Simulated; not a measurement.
# Cs2AgSbF6: bonding charge in real space

Aim: see in Cs2AgSbF6 how the density differs from that of free atoms, which states sit where, how the density follows a moved atom, how charge passes between sublattices and how the functional moves the density. The geometry is as listed and is not relaxed.

Method: DFT PBE, scalar-relativistic, plane waves, PAW.

## 1. The structure to begin with

The structure is cubic, space group Fm-3m (No. 225). Conventional cell: a = 9.429 Å, b = 9.429 Å, c = 9.429 Å, α = 90.00°, β = 90.00°, γ = 90.00°. Cs (site symmetry -43m) has 12 F at 3.34 Å as nearest neighbours. Ag (site symmetry m-3m) has 6 F at 2.50 Å as nearest neighbours. Around Sb (site symmetry m-3m) lie 6 F at 2.21 Å. Around F (site symmetry 4mm) lie 1 Sb at 2.21 Å and 1 Ag at 2.50 Å.

As a file:

```xyz
10
Lattice="0.0000 4.7143 4.7143 4.7143 0.0000 4.7143 4.7143 4.7143 0.0000" Properties=species:S:1:pos:R:3 pbc="T T T"
Cs    7.0714    7.0714    7.0714
Cs    2.3571    2.3571    2.3571
Ag    4.7143    4.7143    4.7143
Sb    0.0000    0.0000    0.0000
F     2.2116    4.7143    4.7143
F     4.7143    4.7143    2.2116
F     7.2169    4.7143    4.7143
F     4.7143    2.2116    4.7143
F     4.7143    7.2169    4.7143
F     4.7143    4.7143    7.2169
```

The structure comes from the Materials Project (structure only).

## 2. Self-consistent density

Contents of input.yaml:

```yaml
crystal:
  lattice:
    - [0.0, 4.7142671547, 4.7142671547]
    - [4.7142671547, 0.0, 4.7142671547]
    - [4.7142671547, 4.7142671547, 0.0]
  atoms:
    - { symbol: Cs, position: [0.75, 0.75, 0.75] }
    - { symbol: Cs, position: [0.25, 0.25, 0.25] }
    - { symbol: Ag, position: [0.5, 0.5, 0.5] }
    - { symbol: Sb, position: [0.0, 0.0, 0.0] }
    - { symbol: F, position: [0.7654305, 0.2345695, 0.2345695] }
    - { symbol: F, position: [0.2345695, 0.2345695, 0.7654305] }
    - { symbol: F, position: [0.2345695, 0.7654305, 0.7654305] }
    - { symbol: F, position: [0.2345695, 0.7654305, 0.2345695] }
    - { symbol: F, position: [0.7654305, 0.2345695, 0.7654305] }
    - { symbol: F, position: [0.7654305, 0.7654305, 0.2345695] }
basis:
  ecutwfc: 420
  fft_grid_basis: typed
kpoints:
  mp_grid: { grid: [6, 6, 6] }
hamiltonian:
  xc: pbe
  pseudopotentials: { kind: paw }
scf:
  occupations: { method: gaussian, width: 0.05 }
output:
  forces: true
  stress: true
  eigenvalues: true
  bader: true
  write_density: true
  volumetric_format: npy
  elf: true
```

Command:

```
> dft run input.yaml --threads 2 --pin off --max-ram 4096MiB --backend cpu --events-out ev --progress --plain --runs-dir out
```

The log of the run (excerpt; [...] marks lines left out):

```text
Warning: RAYON_NUM_THREADS=2 ignored (pool sized by the plan → 2); use --threads N
[...]
Pseudopotentials: kind: paw
Pseudopotential: Cs, paw, valence charge 9, recommended cutoff 420 eV (normal), Cs.paw
Pseudopotential: Ag, paw, valence charge 19, recommended cutoff 420 eV (normal), Ag.paw
Pseudopotential: Sb, paw, valence charge 15, recommended cutoff 420 eV (normal), Sb.paw
Pseudopotential: F, paw, valence charge 7, recommended cutoff 420 eV (normal), F.paw
Functional definition: PBE
[...]
Crystal: 10 atoms, lattice volume = 209.543 Å³
Basis set: ecut = 420 eV, 4111 PW (Γ), exchange–correlation on 90×90×90 points (8 copies of the dense FFT grid, shifted against one another)
Bands: 57, of which v1, the nominal top of the filled ones, is band 47 counted from 1 (46 counted from 0)
Symmetry: 48 space group operations
Space group: Fm-3m (ITA 225), of the structure as read, at distance tolerance 5.9e-5 Å
k-points: 16 of 216
[...]
SCF iter   1: F=—  HF=-30272.643364 eV  |F-HF|=—  |Δ(HF+E_count)|=         —  Δρ=1.15e-3  dr2=3.51e-3  ethr=1.77e-3  ⟨swp⟩=7.4  Hψ=3773  notcnv=0  defer=16
[...]
SCF iter   7: F=-30272.644253 eV  HF=-30272.644253 eV  |F-HF|=4.55e-9  |Δ(HF+E_count)|=   1.59e-8  Δρ=1.50e-6  dr2=8.91e-9  ethr=1.06e-10  ⟨swp⟩=11.1  Hψ=4048  notcnv=0
[...]
SCF converged after 7 iterations
Free energy (F): -30272.644253 eV
[...]
E sigma→0 (E₀):  -30272.644253 eV
Fermi energy:    6.639457 eV
[...]
--- Forces (eV/Å), atoms counted from 1 ---
  atom   1  Cs    -0.00000000     0.00000000     0.00000000
  atom   2  Cs     0.00000000     0.00000000     0.00000000
  atom   3  Ag     0.00000000    -0.00000000     0.00000000
  atom   4  Sb    -0.00000000    -0.00000000    -0.00000000
  atom   5  F      0.07477872    -0.00000000    -0.00000000
  atom   6  F      0.00000000    -0.00000000     0.07477872
  atom   7  F     -0.07477872     0.00000000     0.00000000
  atom   8  F      0.00000000     0.07477872     0.00000000
[...]
--- Stress (GPa, compression-positive) ---
        0.317424       0.000000      -0.000000
       -0.000000       0.317424      -0.000000
       -0.000000      -0.000000       0.317424
  P = ⅓ Tr σ = 0.3174 GPa (3.174 kbar)
--- Band table (eV; the first three rows and the last of 16) ---
[...]
--- Bader charges: 10 sites ---
  site symbol  charge [e]  shift [e]
     0     Cs      0.9093     0.0000
     1     Cs      0.9093     0.0000
     2     Ag      0.7550     0.0002
     3     Sb      2.1512     0.0001
     4      F     -0.7875     0.0001
     5      F     -0.7875     0.0001
     6      F     -0.7874     0.0001
     7      F     -0.7875     0.0001
     8      F     -0.7874     0.0001
     9      F     -0.7874     0.0001
  estimated error of the sums over rays = 2.7e-4 e
```

Run time: 88 s. Hardware: 2 threads of Intel Xeon at 2.50GHz (Skylake/Cascade Lake), shared host; peak memory 0.62 GiB.

## 3. Density, ELF and deformation density

Axes a, b and c in the maps are those of this run's conventional cell (a, b, c = 9.429, 9.429, 9.429 Å).

Density in a lattice plane of the grid's cell (edges 9.43 and 9.43 Å, at 0.000 of the third edge), which holds Ag and Sb and F.

Ten even steps from '0' (0.01 e/Å³) to '9' (23.00 e/Å³):
```
310001100002420000110001
000000000000000000000000
000000000000000000000000
310000000000000000000001
520000000002520000000002
000000000001310000000000
000000000000000000000000
000000000000000000000000
420000110001310001100002
951001540004940004510015
420000110001310001100002
000000000000000000000000
000000000000000000000000
000000000001310000000000
520000000002520000000002
310000000000000000000001
000000000000000000000000
000000000000000000000000
310001100002420000110001
940004510015951001540004
```
Columns run along the first of these edges and rows up along the second, over one cell in 24 and 20 even steps from the bottom left corner. Atoms in the plane (fractional): Ag at (0.00, 0.50), Ag at (0.50, 0.00), Sb at (0.00, 0.00), Sb at (0.50, 0.50), F at (0.23, 0.00), F at (0.73, 0.50), F at (0.00, 0.23), F at (0.50, 0.73), F at (0.27, 0.50), F at (0.77, 0.00), F at (0.00, 0.77), F at (0.50, 0.27).

ELF in the same plane.

Ten even steps from ' ' (0.00) to '@' (0.87):
```
  ::--::##@@@@%%::..--**##**--..::%%@@@@##::--::
----::..::**##==    ..::--::..    ==##**::..::--
**++::      ..        ......        ..      ::++
##@@##::          ..++%%@@%%++..          ::##@@
**@@%%--          --%%@@**@@%%--          --%%@@
@@%%++..          ::##@@##@@##::          ..++%%
....        ..      ::++**++::      ..        ..
--::..    ==##**::..::------::..::**##==    ..::
##**--..::%%@@@@##::--::  ::--::##@@@@%%::..--**
@@##++..==@@****%%::--      --::%%****@@==..++##
##**--..::%%@@@@##::--::  ::--::##@@@@%%::..--**
--::..    ==##**::..::------::..::**##==    ..::
....        ..      ::++**++::      ..        ..
@@%%++..          ::##@@##@@##::          ..++%%
**@@%%--          --%%@@**@@%%--          --%%@@
##@@##::          ..++%%@@%%++..          ::##@@
**++::      ..        ......        ..      ::++
----::..::**##==    ..::--::..    ==##**::..::--
  ::--::##@@@@%%::..--**##**--..::%%@@@@##::--::
    --::%%****@@==..++##@@##++..==@@****%%::--  
```
Columns run along the first of these edges and rows up along the second, over one cell in 24 and 20 even steps from the bottom left corner. Atoms in the plane (fractional): Ag at (0.00, 0.50), Ag at (0.50, 0.00), Sb at (0.00, 0.00), Sb at (0.50, 0.50), F at (0.23, 0.00), F at (0.73, 0.50), F at (0.00, 0.23), F at (0.50, 0.73), F at (0.27, 0.50), F at (0.77, 0.00), F at (0.00, 0.77), F at (0.50, 0.27).

Both are smooth fields of the valence electrons: close to the nuclei they are not physical.

The highest ELF values outside the cores: 0.83 in the shell around F, 0.6 Å from F.

The reference for the deformation density is the superposition of neutral spherical atoms (taken from a run stopped after its first cycle, not shown).

Deformation density: the crystal less neutral atoms. These are valence pseudo-densities (PAW): inside the atomic spheres they are not the true ones.

Deformation density in a lattice plane of the grid's cell (edges 6.67 and 6.67 Å, at 0.235 of the third edge), which holds Cs and F.

Values in 10⁻³ e/Å³, 12 rows by 12 columns:
```
-47.61  17.56  53.04  22.90  -3.80 -10.96  -6.27  16.64  51.66  28.60 -37.39 -69.22
-47.08  48.48  85.57 153.85  31.72  -7.54  -9.61  19.13 116.08  99.75  76.66 -37.39
-33.16   8.87 118.84  62.15  81.49   5.95 -14.82  -1.30  65.93  42.68  99.75  28.60
-10.19 -14.91  35.06 111.04  78.13  16.36 -17.25 -19.46   7.39  65.93 116.08  51.66
 -4 -12.80  -6.58  14.17  20.72   2.52 -17.36 -24.44 -19.46  -1.30  19.13  16.64
 -6.23  -7.31  -7.07  -6.54  -6.04  -8.86 -14.18 -17.36 -17.25 -14.82  -9.61  -6.27
 -7.73  -1.41  -0.91  -0.98  -6.55 -10.80  -8.86   2.52  16.36   5.95  -7.54 -10.96
 -7.87  -0.40  -9.62 -11.18  -0.85  -6.55  -6.04  20.72  78.13  81.49  31.72  -3.80
 -5.82  -2.12  -8.53 -14.32 -11.18  -0.98  -6.54  14.17 111.04  62.15 153.85  22.90
 -3.68  -8.43  -0.88  -8.53  -9.62  -0.91  -7.07  -6.58  35.06 118.84  85.57  53.04
-14.07 -13.74  -8.43  -2.12  -0.40  -1.41  -7.31 -12.80 -14.91   8.87  48.48  17.56
-38.15 -14.07  -3.68  -5.82  -7.87  -7.73  -6.23  -4 -10.19 -33.16 -47.08 -47.61
```
Columns run along the first of these edges and rows up along the second, over one cell in 12 and 12 even steps from the bottom left corner. Atoms in the plane (fractional): Cs at (0.25, 0.25), F at (0.77, 0.23), F at (0.23, 0.77), F at (0.77, 0.77).

**Describe the bonding charge.**

F–Sb (2.21 Å): Δρ is about zero at the midpoint: little charge gathers at the midpoint.
Ag–F (2.50 Å): Δρ is −0.02 e/Å³ at the midpoint, so little bond charge builds up halfway.
Cs–F (3.34 Å): Δρ is −0.006 e/Å³ at the midpoint: little charge gathers at the midpoint.
Outside the cores the largest gain is 0.13 e/Å³, at the edge of the F core regions, and the largest loss 0.08 e/Å³, 1.1 Å from an Sb nucleus.
The rearranged charge, half the integral of |Δρ|, is about 0.21 e an atom.
Bader charges: Cs +0.91, Ag +0.76, Sb +2.15 and F −0.79 e.

## 4. Energy-resolved densities and projections

The windows are set from the levels of the base run, in eV from its Fermi level.

Changes to input.yaml since step 2:

```diff
@@ -26,9 +26,27 @@
   occupations: { method: gaussian, width: 0.05 }
+  n_extra_bands: 10
 output:
   forces: true
-  stress: true
+  stress: false
   eigenvalues: true
-  bader: true
-  write_density: true
+  bader: false
+  write_density: false
   volumetric_format: npy
-  elf: true
+  band_densities:
+    - { e_range: [-1.76, -1.15] }
+    - { e_range: [1.15, 1.76] }
+    - { e_range: [-3.54, -1.13] }
+    - { e_range: [-5.95, -4.43] }
+    - { e_range: [-7.08, -6.58] }
+    - { e_range: [-8.96, -8.42] }
+  dos:
+    e_range: [-30, 8]
+    de: 0.02
+    method: { smearing: { sigma: 0.03, scheme: gaussian } }
+    projected: { site_lists: { Ag: [Ag], Cs: [Cs], F: [F], Sb: [Sb] } }
+checkpoint:
+  read: start.run
+  write: ck
+  compress: false
+  write_wavefunctions: false
+  write_every: 100000
```

Command:

```
> dft run input.yaml --threads 2 --pin off --max-ram 4096MiB --backend cpu --events-out ev --progress --plain --runs-dir out
```

The log of the run (excerpt; [...] marks lines left out):

```text
Warning: RAYON_NUM_THREADS=2 ignored (pool sized by the plan → 2); use --threads N
scf.n_extra_bands = 10 over 47 filled bands (N_el = 94.0): the run solves 57 bands
[...]
Pseudopotentials: kind: paw
Pseudopotential: Cs, paw, valence charge 9, recommended cutoff 420 eV (normal), Cs.paw
Pseudopotential: Ag, paw, valence charge 19, recommended cutoff 420 eV (normal), Ag.paw
Pseudopotential: Sb, paw, valence charge 15, recommended cutoff 420 eV (normal), Sb.paw
Pseudopotential: F, paw, valence charge 7, recommended cutoff 420 eV (normal), F.paw
Functional definition: PBE
[...]
Crystal: 10 atoms, lattice volume = 209.543 Å³
Basis set: ecut = 420 eV, 4111 PW (Γ), exchange–correlation on 90×90×90 points (8 copies of the dense FFT grid, shifted against one another)
Bands: 57, of which v1, the nominal top of the filled ones, is band 47 counted from 1 (46 counted from 0)
Symmetry: 48 space group operations
[...]
  atom   3  Ag     0.00000000     0.00000000    -0.00000000
  atom   4  Sb    -0.00000000     0.00000000     0.00000000
  atom   5  F      0.07478747    -0.00000000     0.00000000
  atom   6  F      0.00000000     0.00000000     0.07478747
  atom   7  F     -0.07478747     0.00000000     0.00000000
  atom   8  F      0.00000000     0.07478747    -0.00000000
[...]
--- Band table (eV; the first three rows and the last of 16) ---
[...]
--- Band densities, each state counted as filled ---
  window                                       electrons  max residual (eV)  cut levels
  e_range: [-1.76, -1.15]                       1.194444             8.4e-7           0
  e_range: [1.15, 1.76]                         1.518519             7.9e-5           0
  e_range: [-3.54, -1.13]                      12.000000             2.3e-6           0
  e_range: [-5.95, -4.43]                      28.000000             1.7e-6           0
  e_range: [-7.08, -6.58]                       6.000000             6.3e-7           0
  e_range: [-8.96, -8.42]                      12.000000             5.1e-7           0
```

It took 13 s on 2 threads of Intel Xeon at 2.50GHz (Skylake/Cascade Lake), shared host; peak memory 0.62 GiB.

```csv
window (eV from the valence-band maximum),what it holds,electrons a cell,main Löwdin character
−7.8 to −7.3 eV,a separate group of bands,12.00,Cs 5p (95 %)
−5.9 to −5.4 eV,a separate group of bands,6.00,F 2p (75 %) and Sb 5p (15 %)
−4.8 to −3.3 eV,a separate group of bands,28.00,F 2p (95 %)
−2.4 to 0.0 eV,the whole upper valence band,12.00,Ag 4d (75 %) and F 2p (20 %)
−0.6 to 0.0 eV,the top of the valence band,1.19,"F 2p (50 %), Ag 4d (25 %) and Sb 5s (20 %)"
+2.3 to +2.9 eV,the bottom of the conduction band,1.52,"Ag 5s (45 %), Sb 5p (25 %) and F 2p (10 %)"
```

Density of the top of the valence band, scaled to one electron a cell, in a lattice plane of the grid's cell (edges 6.67 and 6.67 Å, at 0.235 of the third edge), which holds Cs and F.

Ten even steps from ' ' (-0.53 × 10⁻³ per Å³) to '@' (217.86 × 10⁻³ per Å³):
```
                                                
                                                
      ..::..                        ::..        
      ..####....                  ..**@@::      
        ::**%%**..                ++%%**==      
              --..                ..--..        
                                                
                                                
                                                
                                                
                                                
                                                
                                  ..            
                                  ==++..        
                                  ..%%--        
                                    ++@@--      
                                    ..==--      
                                                
                                                
                                                
```
Columns run along the first of these edges and rows up along the second, over one cell in 24 and 20 even steps from the bottom left corner. Atoms in the plane (fractional): Cs at (0.25, 0.25), F at (0.77, 0.23), F at (0.23, 0.77), F at (0.77, 0.77).

Projected on a minimal set of atomic orbitals (Löwdin), they are F 2p (50 %), Ag 4d (25 %) and Sb 5s (20 %). In space (atomic cells sized by Bader volumes) the density divides as F about 55 %, Ag about 30 %, Sb about 15 % and Cs little. The states are tightly held on the atoms.

## 5. Moving F6 by 0.10 Å

The shift is (-0.063, -0.077, 0.012) Å; all periodic copies of the atom move with it.

Changes to input.yaml since step 2:

```diff
@@ -11,3 +11,3 @@
     - { symbol: F, position: [0.7654305, 0.2345695, 0.2345695] }
-    - { symbol: F, position: [0.2345695, 0.2345695, 0.7654305] }
+    - { symbol: F, position: [0.2343883585, 0.2372237241, 0.7493645649] }
     - { symbol: F, position: [0.2345695, 0.7654305, 0.7654305] }
@@ -33,2 +33 @@
   volumetric_format: npy
-  elf: true
```

Command:

```
> dft run input.yaml --threads 2 --pin off --max-ram 4096MiB --backend cpu --events-out ev --progress --plain --runs-dir out
```

The log of the run (excerpt; [...] marks lines left out):

```text
Warning: RAYON_NUM_THREADS=2 ignored (pool sized by the plan → 2); use --threads N
[...]
Pseudopotentials: kind: paw
Pseudopotential: Cs, paw, valence charge 9, recommended cutoff 420 eV (normal), Cs.paw
Pseudopotential: Ag, paw, valence charge 19, recommended cutoff 420 eV (normal), Ag.paw
Pseudopotential: Sb, paw, valence charge 15, recommended cutoff 420 eV (normal), Sb.paw
Pseudopotential: F, paw, valence charge 7, recommended cutoff 420 eV (normal), F.paw
Functional definition: PBE
[...]
Crystal: 10 atoms, lattice volume = 209.543 Å³
Basis set: ecut = 420 eV, 4111 PW (Γ), exchange–correlation on 90×90×90 points (8 copies of the dense FFT grid, shifted against one another)
Bands: 57, of which v1, the nominal top of the filled ones, is band 47 counted from 1 (46 counted from 0)
Symmetry: 1 space group operations
Space group: P1 (ITA 1), of the structure as read, at distance tolerance 5.9e-5 Å
[...]
  atom   4  Sb    -0.05058678    -0.06127564     0.03948555
  atom   5  F      0.07079931    -0.00130586     0.02076114
  atom   6  F      0.04408868     0.05324495     0.01527929
  atom   7  F     -0.05120684    -0.00038189    -0.02816176
  atom   8  F     -0.00114584     0.07307344     0.02556279
[...]
--- Stress (GPa, compression-positive) ---
        0.300970       0.003083       0.048289
        0.003083       0.301315       0.058597
        0.048289       0.058597       0.177566
  P = ⅓ Tr σ = 0.2600 GPa (2.600 kbar)
--- Band table (eV; the first three rows and the last of 112) ---
[...]
--- Bader charges: 10 sites ---
  site symbol  charge [e]  shift [e]
     0     Cs      0.9093     0.0000
     1     Cs      0.9092     0.0000
     2     Ag      0.7559     0.0002
     3     Sb      2.1485     0.0001
     4      F     -0.7875     0.0001
     5      F     -0.7875     0.0001
     6      F     -0.7869     0.0001
     7      F     -0.7875     0.0001
     8      F     -0.7869     0.0001
     9      F     -0.7866     0.0001
  estimated error of the sums over rays = 2.9e-4 e
```

It took 2.8 min on 2 threads of Intel Xeon at 2.50GHz (Skylake/Cascade Lake), shared host; peak memory 1.1 GiB.

Change of the density less the rigid motion of the neutral atom's own density.

About 0.07 e is rearranged in the cell. The largest gain outside the cores, 0.04 e/Å³, lies at the edge of the F core regions, and the largest loss, 0.05 e/Å³, at the edge of the F core regions.

The force on it changes by 0.08 eV/Å along the move, against it: a stiffness of about 0.76 eV/Å² for this sublattice shift.

[end of part 1 of 2]
